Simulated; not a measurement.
# CH₃ITe: a spread of methods and bases

How do the results and run time of CH₃ITe respond when the settings are drawn wide?

Method: the settings change from run to run; program: unnamed code, Gaussian basis.

**1. The molecule**

An earlier PBE0-D4 in a triple-zeta def2 set relaxation fixed the geometry. Te, I take a core potential in def2 sets; no spin-orbit term is included.

SMILES `[TeH]CI`, 6 atoms, charge 0, spin multiplicity 1.

Atoms are counted from 1 here; the program's logs count them from 0.

Bond lengths: Te1–C2 2.130 Å, Te1–H4 1.657 Å, C2–I3 2.137 Å, C2–H5 1.085 Å, C2–H6 1.087 Å. Angles: C2–Te1–H4 93.1°, Te1–C2–I3 117.0°, Te1–C2–H5 109.8°, Te1–C2–H6 106.8°, I3–C2–H5 106.6°, I3–C2–H6 106.6°, H5–C2–H6 109.9°.

**2. B2GP-PLYP/def2-TZVPD**

Set apart from the defaults: high accuracy.

File in.yaml:

```yaml
crystal:
  periodic: [false, false, false]
  atoms:
    - {symbol: Te, position_ang: [-1.407244, -0.981917, -0.059529]}
    - {symbol: C, position_ang: [0.469532, -0.049338, 0.321893]}
    - {symbol: I, position_ang: [0.478858, 2.082343, 0.477482]}
    - {symbol: H, position_ang: [-1.495278, -0.377042, -1.599427]}
    - {symbol: H, position_ang: [1.173504, -0.305546, -0.462517]}
    - {symbol: H, position_ang: [0.822728, -0.432501, 1.275799]}
basis:
  gaussian: {orbitals: def2-TZVPD}
hamiltonian: {xc: {name: B2GP-PLYP}}
accuracy: high
```

The run is started by

```console
> dft run in.yaml --threads 2 --pin off --events-out ev --progress --plain --max-ram 4352MiB
```

What it wrote:

```text
Functional definition: B2GP-PLYP
  name "B2GP-PLYP"
  cite "Karton, Tarnopolsky, Lamère, Schatz & Martin, J. Phys. Chem. A 112, 12868 (2008) doi:10.1021/jp801805p"
  cite "Becke, Phys. Rev. A 38, 3098 (1988) doi:10.1103/PhysRevA.38.3098"
  cite "Lee, Yang & Parr, Phys. Rev. B 37, 785 (1988) doi:10.1103/PhysRevB.37.785"
  parameter a = 0.65
  parameter c = 0.36
  exchange = (1 - a)*b88_x + a*exact_x
  correlation = (1 - c)*lyp_c + c*(mp2_os + mp2_ss)
3287 factors; integrals over basis functions are off by at most 3.5e-9 eV
mean field evaluation 1: about -16453.5547 eV, gradient 2.1e1 eV
mean field evaluation 2: about -16453.5813 eV, gradient 2.1e1 eV
mean field evaluation 4: about -16454.6690 eV, gradient 4.3e0 eV
mean field evaluation 8: about -16454.7017 eV, gradient 6.8e-2 eV
mean field evaluation 16: about -16454.7018 eV, gradient 9.5e-5 eV
mean field -16454.70176220 eV, -604.6991363633 hartree, gradient 3.0e-8 eV, S^2 0.000000; 0 other end points of the search recorded, 0 dependent functions left out
9 core orbitals not correlated: weight in the atoms' cores, before any rotation towards them, 1.000 or more for the frozen orbitals, at most 0.000 for the correlated occupied ones
reference -16454.70178116 eV, -604.6991370601 hartree; 20, 20 occupied and 153, 153 virtual orbitals, 3287 factors
second order -34.78216539 eV of doubles, -0.00000000 eV of singles
Total energy: -16467.22336070 eV, -605.1592966208 hartree
```

Wall time 9 s (2 threads of AMD EPYC 9R45, shared host); peak memory 1 GiB.

**3. PBEsol/def2-TZVPP**

Edit in.yaml of step 2 so:

```diff
@@ -10,4 +10,3 @@
 basis:
-  gaussian: {orbitals: def2-TZVPD}
-hamiltonian: {xc: {name: B2GP-PLYP}}
-accuracy: high
+  gaussian: {orbitals: def2-TZVPP}
+hamiltonian: {xc: {name: PBEsol}}
```

The command is unchanged.

What it wrote:

```text
Functional definition: PBEsol
  name "PBEsol"
  cite "Perdew et al., Phys. Rev. Lett. 100, 136406 (2008) doi:10.1103/PhysRevLett.100.136406"
  cite "Perdew, Burke & Ernzerhof, Phys. Rev. Lett. 77, 3865 (1996) doi:10.1103/PhysRevLett.77.3865"
  parent pbesol
  exchange = pbesol_x
  correlation = pbesol_c
1110 factors; their error is unknown
mean field evaluation 1: about -16450.2673 eV, gradient 6.0e1 eV
mean field evaluation 2: about -16419.4957 eV, gradient 1.1e2 eV
mean field evaluation 4: about -16458.5984 eV, gradient 9.2e0 eV
mean field evaluation 8: about -16458.7589 eV, gradient 7.8e-2 eV
mean field evaluation 16: about -16458.6209 eV, gradient 4.8e-4 eV
mean field -16458.62093477 eV, -604.8431632990 hartree, gradient 6.3e-5 eV, S^2 0.000000; 0 other end points of the search recorded, 0 dependent functions left out
reference -16458.62096993 eV, -604.8431645910 hartree; 29, 29 occupied and 144, 144 virtual orbitals, 1110 factors
Total energy: -16458.62096993 eV, -604.8431645910 hartree
```

Wall time 0.8 s (2 threads of AMD EPYC 9R45, shared host).

**4. wPBEh/STO-3G**

Options: atoms shaken by 0.03 Å.

File in.yaml:

```yaml
crystal:
  periodic: [false, false, false]
  atoms:
    - {symbol: Te, position_ang: [-1.426471, -0.980025, -0.087803]}
    - {symbol: C, position_ang: [0.420295, -0.032810, 0.352604]}
    - {symbol: I, position_ang: [0.503668, 2.095642, 0.519444]}
    - {symbol: H, position_ang: [-1.527494, -0.321363, -1.593838]}
    - {symbol: H, position_ang: [1.127675, -0.270719, -0.407252]}
    - {symbol: H, position_ang: [0.846320, -0.428264, 1.273853]}
basis:
  gaussian: {orbitals: STO-3G}
hamiltonian: {xc: {name: wPBEh}}
```

Same command.

What it wrote (excerpt; [...] marks lines left out):

```text
Functional definition: wPBEh
  name "wPBEh"
  cite "Heyd, Scuseria & Ernzerhof, J. Chem. Phys. 118, 8207 (2003) doi:10.1063/1.1564060"
  cite "Krukau, Vydrov, Izmaylov & Scuseria, J. Chem. Phys. 125, 224106 (2006) doi:10.1063/1.2404663"
  cite "Heyd & Scuseria, J. Chem. Phys. 120, 7274 (2004) doi:10.1063/1.1668634"
  cite "Ernzerhof & Perdew, J. Chem. Phys. 109, 3313 (1998) doi:10.1063/1.476928"
  cite "Perdew, Burke & Ernzerhof, Phys. Rev. Lett. 77, 3865 (1996) doi:10.1103/PhysRevLett.77.3865"
  parent pbe
[...]
693 factors; integrals over basis functions are off by at most 2.5e-5 eV
64 factors; integrals over basis functions are off by at most 1.9e-7 eV
[...]
mean field -365741.00443121 eV, -13440.7340046901 hartree, gradient 2.3e-5 eV, S^2 0.000000; 0 other end points of the search recorded, 0 dependent functions left out
reference -365741.00445148 eV, -13440.7340054351 hartree; 57, 57 occupied and 5, 5 virtual orbitals, 693 factors
Total energy: -365741.00445148 eV, -13440.7340054351 hartree
```

It took 0.55 s on 2 threads of AMD EPYC 9R45, shared host.

**5. r2SCAN0/def2-TZVP**

Options: a grid of angular degree 23, D3(BJ) dispersion.

File in.yaml:

```yaml
crystal:
  periodic: [false, false, false]
  atoms:
    - {symbol: Te, position_ang: [-1.407244, -0.981917, -0.059529]}
    - {symbol: C, position_ang: [0.469532, -0.049338, 0.321893]}
    - {symbol: I, position_ang: [0.478858, 2.082343, 0.477482]}
    - {symbol: H, position_ang: [-1.495278, -0.377042, -1.599427]}
    - {symbol: H, position_ang: [1.173504, -0.305546, -0.462517]}
    - {symbol: H, position_ang: [0.822728, -0.432501, 1.275799]}
basis:
  gaussian: {orbitals: def2-TZVP, final_grid: {core_spheres: 8, valence_spheres: 7, degree: 23}}
hamiltonian: {xc: {name: r2SCAN0}, dispersion: d3bj}
```

Launched as before.

What it wrote (excerpt; [...] marks lines left out):

```text
Warning: the engine holds no damping parameters fitted to this dispersion correction and functional, so the run takes those fitted to r2scan0 beside the three-body term, which d3bj leaves out (hamiltonian.dispersion, under Limitations)
Functional definition: r2SCAN0
  name "r2SCAN0"
  cite "Bursch, Neugebauer, Ehlert & Grimme, J. Chem. Phys. 156, 134105 (2022) doi:10.1063/5.0086040"
  cite "Furness, Kaplan, Ning, Perdew & Sun, J. Phys. Chem. Lett. 11, 8208 (2020) doi:10.1021/acs.jpclett.0c02405"
  cite "Furness, Kaplan, Ning, Perdew & Sun, J. Phys. Chem. Lett. 11, 9248 (2020) doi:10.1021/acs.jpclett.0c03077"
  parent r2scan
[...]
1168 factors; their error is unknown
[...]
mean field -16484.08555242 eV, -605.7789707370 hartree, gradient 1.9e-5 eV, S^2 0.000000; 0 other end points of the search recorded, 0 dependent functions left out
reference -16484.08556086 eV, -605.7789710471 hartree; 29, 29 occupied and 120, 120 virtual orbitals, 1168 factors
Total energy: -16484.14101570 eV, -605.7810089747 hartree
```

Run time: 0.95 s. Hardware: 2 threads of AMD EPYC 9R45, shared host; peak memory 0.28 GiB.

**6. BHLYP/x2c-TZVPPall**

Options: a grid of angular degree 23, D3(BJ) dispersion, high accuracy.

Edit in.yaml of step 5 so:

```diff
@@ -10,3 +10,5 @@
 basis:
-  gaussian: {orbitals: def2-TZVP, final_grid: {core_spheres: 8, valence_spheres: 7, degree: 23}}
-hamiltonian: {xc: {name: r2SCAN0}, dispersion: d3bj}
+  gaussian: {orbitals: x2c-TZVPPall, final_grid: {core_spheres: 8, valence_spheres: 7, degree: 23}}
+hamiltonian: {xc: {name: BHLYP}, dispersion: d3bj}
+accuracy: high
+output: {forces: true}
```

Same command.

What it wrote (excerpt; [...] marks lines left out):

```text
Functional definition: BHLYP
  name "BHLYP"
  cite "Becke, J. Chem. Phys. 98, 1372 (1993) doi:10.1063/1.464304"
  cite "Becke, Phys. Rev. A 38, 3098 (1988) doi:10.1103/PhysRevA.38.3098"
  cite "Lee, Yang & Parr, Phys. Rev. B 37, 785 (1988) doi:10.1103/PhysRevB.37.785"
[...]
3396 factors; integrals over basis functions are off by at most 2.0e-8 eV
[...]
mean field -379587.70153901 eV, -13949.5907377736 hartree, gradient 4.7e-8 eV, S^2 0.000000; 0 other end points of the search recorded, 0 dependent functions left out
[...]
reference -379587.70156866 eV, -13949.5907388630 hartree; 57, 57 occupied and 136, 136 virtual orbitals, 3396 factors
Total energy: -379587.99410912 eV, -13949.6014895268 hartree
Relativity: scalar
Atom 0 at    -1.407244    -0.981917    -0.059529 Å, force    -0.017012     0.067613    -0.172445 eV/Å
Atom 1 at     0.469532    -0.049338     0.321893 Å, force     0.375475    -0.233004     0.086641 eV/Å
Atom 2 at     0.478858     2.082343     0.477482 Å, force    -0.010668     0.007091    -0.007015 eV/Å
Atom 3 at    -1.495278    -0.377042    -1.599427 Å, force    -0.010392    -0.059451     0.146982 eV/Å
Atom 4 at     1.173504    -0.305546    -0.462517 Å, force    -0.239128     0.081421     0.293560 eV/Å
Atom 5 at     0.822728    -0.432501     1.275799 Å, force    -0.098274     0.136331    -0.347723 eV/Å
Dipole moment:     0.073721    -0.246068    -0.030605 e Å
```

It took 8.5 s on 2 threads of AMD EPYC 9R45, shared host; peak memory 1.2 GiB.

Largest force 0.450 eV/Å, dipole 1.24 D.

**7. r2SCANh/def2-TZVPD**

Set apart from the defaults: a point charge of 2.00 e beside it, D3(BJ) dispersion, the search for lower states set to light.

Edit in.yaml of step 6 so:

```diff
@@ -10,5 +10,5 @@
 basis:
-  gaussian: {orbitals: x2c-TZVPPall, final_grid: {core_spheres: 8, valence_spheres: 7, degree: 23}}
-hamiltonian: {xc: {name: BHLYP}, dispersion: d3bj}
-accuracy: high
+  gaussian: {orbitals: def2-TZVPD, point_charges: [{charge: 2.00, position_ang: [4.845, -0.273, -0.859]}]}
+hamiltonian: {xc: {name: r2SCANh}, dispersion: d3bj}
+scf: {lower_state_search: light}
 output: {forces: true}
```

Launched as before.

What it wrote (excerpt; [...] marks lines left out):

```text
Warning: the engine holds no damping parameters fitted to this dispersion correction and functional, so the run takes those fitted to r2scanh beside the three-body term, which d3bj leaves out (hamiltonian.dispersion, under Limitations)
Functional definition: r2SCANh
  name "r2SCANh"
  cite "Bursch, Neugebauer, Ehlert & Grimme, J. Chem. Phys. 156, 134105 (2022) doi:10.1063/5.0086040"
  cite "Furness, Kaplan, Ning, Perdew & Sun, J. Phys. Chem. Lett. 11, 8208 (2020) doi:10.1021/acs.jpclett.0c02405"
  cite "Furness, Kaplan, Ning, Perdew & Sun, J. Phys. Chem. Lett. 11, 9248 (2020) doi:10.1021/acs.jpclett.0c03077"
  parent r2scan
[...]
1193 factors; their error is unknown
[...]
mean field -16485.43794752 eV, -605.8286703401 hartree, gradient 2.6e-5 eV, S^2 0.000000; 1 other end points of the search recorded, 0 dependent functions left out
[...]
reference -16485.43797044 eV, -605.8286711826 hartree; 29, 29 occupied and 153, 153 virtual orbitals, 1193 factors
Total energy: -16485.48701275 eV, -605.8304734541 hartree
Atom 0 at    -1.407244    -0.981917    -0.059529 Å, force    -0.004146     0.042132     0.008169 eV/Å
Atom 1 at     0.469532    -0.049338     0.321893 Å, force    -0.110405    -0.293456     0.144274 eV/Å
Atom 2 at     0.478858     2.082343     0.477482 Å, force     0.400943     0.013684    -0.127439 eV/Å
Atom 3 at    -1.495278    -0.377042    -1.599427 Å, force     0.030492     0.038524     0.035545 eV/Å
Atom 4 at     1.173504    -0.305546    -0.462517 Å, force     0.657574    -0.099224    -0.241681 eV/Å
Atom 5 at     0.822728    -0.432501     1.275799 Å, force    -0.095691     0.041668     0.024866 eV/Å
Dipole moment:    -1.190534    -0.211081     0.171672 e Å
```

It took 3.8 s on 2 threads of AMD EPYC 9R45, shared host; peak memory 0.48 GiB.

Largest force 0.708 eV/Å, dipole 5.87 D.

**8. LC-wPBE/ANO-RCC-VTZP**

Set apart from the defaults: multiplicity 3, coordinates scaled by 1.25, a grid of angular degree 11, finite nuclei.

File in.yaml:

```yaml
crystal:
  periodic: [false, false, false]
  atoms:
    - {symbol: Te, position_ang: [-1.759055, -1.227396, -0.074411]}
    - {symbol: C, position_ang: [0.586915, -0.061672, 0.402367]}
    - {symbol: I, position_ang: [0.598572, 2.602929, 0.596852]}
    - {symbol: H, position_ang: [-1.869097, -0.471302, -1.999284]}
    - {symbol: H, position_ang: [1.466879, -0.381932, -0.578147]}
    - {symbol: H, position_ang: [1.028411, -0.540626, 1.594749]}
basis:
  gaussian: {orbitals: ANO-RCC-VTZP, final_grid: {core_spheres: 5, valence_spheres: 4, degree: 11}, nuclear_model: gaussian}
magnetization: {spin_polarized: true, initial_magnetization: 2}
hamiltonian: {xc: {name: LC-wPBE}}
output: {forces: true}
```

Same command.

What it wrote (excerpt; [...] marks lines left out):

```text
Functional definition: LC-wPBE
  name "LC-wPBE"
  cite "Vydrov & Scuseria, J. Chem. Phys. 125, 234109 (2006) doi:10.1063/1.2409292"
  cite "Heyd & Scuseria, J. Chem. Phys. 120, 7274 (2004) doi:10.1063/1.1668634"
  cite "Ernzerhof & Perdew, J. Chem. Phys. 109, 3313 (1998) doi:10.1063/1.476928"
  cite "Perdew, Burke & Ernzerhof, Phys. Rev. Lett. 77, 3865 (1996) doi:10.1103/PhysRevLett.77.3865"
  parent pbe
[...]
1599 factors; their error is unknown
391 factors; integrals over basis functions are off by at most 9.9e-5 eV
[...]
mean field -379535.65167278 eV, -13947.6779404703 hartree, gradient 4.3e-5 eV, S^2 2.100038; 6 other end points of the search recorded, 0 dependent functions left out
[...]
reference -379535.65167280 eV, -13947.6779404708 hartree; 58, 56 occupied and 150, 152 virtual orbitals, 1599 factors
Total energy: -379535.65167280 eV, -13947.6779404708 hartree
Relativity: scalar
Atom 0 at    -1.759055    -1.227396    -0.074411 Å, force     0.428567     1.428577    -2.975280 eV/Å
Atom 1 at     0.586915    -0.061672     0.402367 Å, force     3.587705    -0.634557     0.617300 eV/Å
Atom 2 at     0.598572     2.602929     0.596852 Å, force     0.027398    -2.117501    -0.143770 eV/Å
Atom 3 at    -1.869097    -0.471302    -1.999284 Å, force     0.260377    -1.186145     3.189500 eV/Å
Atom 4 at     1.466879    -0.381932    -0.578147 Å, force    -2.869086     0.975692     3.276575 eV/Å
Atom 5 at     1.028411    -0.540626     1.594749 Å, force    -1.434960     1.533934    -3.964325 eV/Å
Dipole moment:    -0.451760    -0.996034    -0.179376 e Å
```

It took 13 s on 2 threads of AMD EPYC 9R45, shared host; peak memory 0.89 GiB.

Largest force 4.486 eV/Å, dipole 5.32 D, ⟨S²⟩ 2.100. The spin excess of 0.10 shows a contaminated determinant.

**9. B97/def2-mTZVPP**

Set apart from the defaults: charge +1, multiplicity 2.

File in.yaml:

```yaml
crystal:
  periodic: [false, false, false]
  atoms:
    - {symbol: Te, position_ang: [-1.407244, -0.981917, -0.059529]}
    - {symbol: C, position_ang: [0.469532, -0.049338, 0.321893]}
    - {symbol: I, position_ang: [0.478858, 2.082343, 0.477482]}
    - {symbol: H, position_ang: [-1.495278, -0.377042, -1.599427]}
    - {symbol: H, position_ang: [1.173504, -0.305546, -0.462517]}
    - {symbol: H, position_ang: [0.822728, -0.432501, 1.275799]}
basis:
  gaussian: {orbitals: def2-mTZVPP}
total_charge: 1
magnetization: {spin_polarized: true, initial_magnetization: 1}
hamiltonian: {xc: {name: B97}}
output: {forces: true}
```

The command is unchanged.

What it wrote (excerpt; [...] marks lines left out):

```text
Functional definition: B97
  name "B97"
  cite "Becke, J. Chem. Phys. 107, 8554 (1997) doi:10.1063/1.475007"
[...]
      + integral(e_c_pw_opposite_spin*poly(b97_u_opposite, cos0, cos1, cos2))
1072 factors; integrals over basis functions are off by at most 8.7e-4 eV
[...]
mean field -16470.94495931 eV, -605.2960628471 hartree, gradient 3.0e-5 eV, S^2 0.754886; 6 other end points of the search recorded, 0 dependent functions left out
[...]
reference -16470.94498382 eV, -605.2960637479 hartree; 29, 28 occupied and 77, 78 virtual orbitals, 1072 factors
Total energy: -16470.94498382 eV, -605.2960637479 hartree
Atom 0 at    -1.407244    -0.981917    -0.059529 Å, force    -0.318034     0.340686     0.130264 eV/Å
Atom 1 at     0.469532    -0.049338     0.321893 Å, force     0.797278    -0.240223     0.158642 eV/Å
Atom 2 at     0.478858     2.082343     0.477482 Å, force    -0.522245     0.119938    -0.049387 eV/Å
Atom 3 at    -1.495278    -0.377042    -1.599427 Å, force    -0.004775     0.027769    -0.176301 eV/Å
Atom 4 at     1.173504    -0.305546    -0.462517 Å, force     0.040172    -0.136340    -0.154421 eV/Å
Atom 5 at     0.822728    -0.432501     1.275799 Å, force     0.007603    -0.111830     0.091203 eV/Å
Dipole moment:    -0.181774    -0.730393    -0.180159 e Å
```

Run time: 6 s. Hardware: 2 threads of AMD EPYC 9R45, shared host; peak memory 0.43 GiB.

Largest force 0.848 eV/Å, ⟨S²⟩ 0.755.

**10. B2PLYP/ANO-RCC-VTZP**

Set apart from the defaults: charge -1, multiplicity 2, atoms shaken by 0.15 Å.

File in.yaml:

```yaml
crystal:
  periodic: [false, false, false]
  atoms:
    - {symbol: Te, position_ang: [-1.746560, -0.957769, -0.079700]}
    - {symbol: C, position_ang: [0.441878, -0.149656, 0.304951]}
    - {symbol: I, position_ang: [0.624227, 2.170918, 0.562108]}
    - {symbol: H, position_ang: [-1.512449, -0.634844, -1.572532]}
    - {symbol: H, position_ang: [1.266550, -0.295272, -0.464286]}
    - {symbol: H, position_ang: [0.820631, -0.470812, 1.307082]}
basis:
  gaussian: {orbitals: ANO-RCC-VTZP}
total_charge: -1
magnetization: {spin_polarized: true, initial_magnetization: 1}
hamiltonian: {xc: {name: B2PLYP}}
output: {forces: true}
```

The command is unchanged.

What it wrote (excerpt; [...] marks lines left out):

```text
Functional definition: B2PLYP
  name "B2PLYP"
  cite "Grimme, J. Chem. Phys. 124, 034108 (2006) doi:10.1063/1.2148954"
  cite "Becke, Phys. Rev. A 38, 3098 (1988) doi:10.1103/PhysRevA.38.3098"
  cite "Lee, Yang & Parr, Phys. Rev. B 37, 785 (1988) doi:10.1103/PhysRevB.37.785"
[...]
1547 factors; integrals over basis functions are off by at most 1.0e-3 eV
[...]
mean field -379536.31601465 eV, -13947.7023545837 hartree, gradient 5.1e-6 eV, S^2 0.767408; 2 other end points of the search recorded, 0 dependent functions left out
37 core orbitals not correlated: weight in the atoms' cores, before any rotation towards them, 1.000 or more for the frozen orbitals, at most 0.000 for the correlated occupied ones
reference -379536.31617071 eV, -13947.7023603185 hartree; 21, 20 occupied and 150, 151 virtual orbitals, 1547 factors
second order -44.49049721 eV of doubles, -0.00000000 eV of singles
[...]
Total energy: -379548.32860495 eV, -13948.1438091348 hartree
Relativity: scalar
Atom 0 at    -1.746560    -0.957769    -0.079700 Å, force     0.033197    -0.823650     2.275766 eV/Å
Atom 1 at     0.441878    -0.149656     0.304951 Å, force     1.056278     0.236392     0.083213 eV/Å
Atom 2 at     0.624227     2.170918     0.562108 Å, force     0.148524     0.391365     0.068625 eV/Å
Atom 3 at    -1.512449    -0.634844    -1.572532 Å, force     0.371097     0.572741    -2.284746 eV/Å
Atom 4 at     1.266550    -0.295272    -0.464286 Å, force    -1.119628    -0.344914     0.574700 eV/Å
Atom 5 at     0.820631    -0.470812     1.307082 Å, force    -0.489468    -0.031933    -0.717557 eV/Å
Dipole moment:    -0.063960    -0.041887    -0.012078 e Å
```

Wall time 35 s (2 threads of AMD EPYC 9R45, shared host); peak memory 1.4 GiB.

Largest force 2.420 eV/Å, ⟨S²⟩ 0.767.

**11. The runs in one table**

| level | charge | multiplicity | geometry | functions | energy (eV) | time |
| --- | --- | --- | --- | --- | --- | --- |
| B2GP-PLYP/def2-TZVPD | 0 | 1 | relaxed | 182 | -16467.223 | 9 s |
| PBEsol/def2-TZVPP | 0 | 1 | relaxed | 173 | -16458.621 | 0.8 s |
| wPBEh/STO-3G | 0 | 1 | shaken | 62 | -365741.004 | 0.55 s |
| r2SCAN0/def2-TZVP | 0 | 1 | relaxed | 149 | -16484.141 | 0.95 s |
| BHLYP/x2c-TZVPPall | 0 | 1 | relaxed | 193 | -379587.994 | 8.5 s |
| r2SCANh/def2-TZVPD | 0 | 1 | relaxed, point charge | 182 | -16485.487 | 3.8 s |
| LC-wPBE/ANO-RCC-VTZP | 0 | 3 | scaled | 208 | -379535.652 | 13 s |
| B97/def2-mTZVPP | 1 | 2 | relaxed | 106 | -16470.945 | 6 s |
| B2PLYP/ANO-RCC-VTZP | -1 | 2 | shaken | 208 | -379548.329 | 35 s |

**12. Results**

| quantity | value |
| --- | --- |
| runs | 9 |
| quickest | wPBEh/STO-3G, 0.55 s |
| slowest | B2PLYP/ANO-RCC-VTZP, 35 s |
| spread of total energies, same state and geometry | 363129.4 eV |

B2PLYP/ANO-RCC-VTZP took 63 times as long as wPBEh/STO-3G. The jobs differ in tasks and options as well as level. The totals spread over 363129 eV; they can't be compared across methods or bases. At the PBE0-D4/def2-TZVP geometry and in the same state, runs without warnings or point charges leave forces up to 0.45 eV/Å (BHLYP/x2c-TZVPPall).
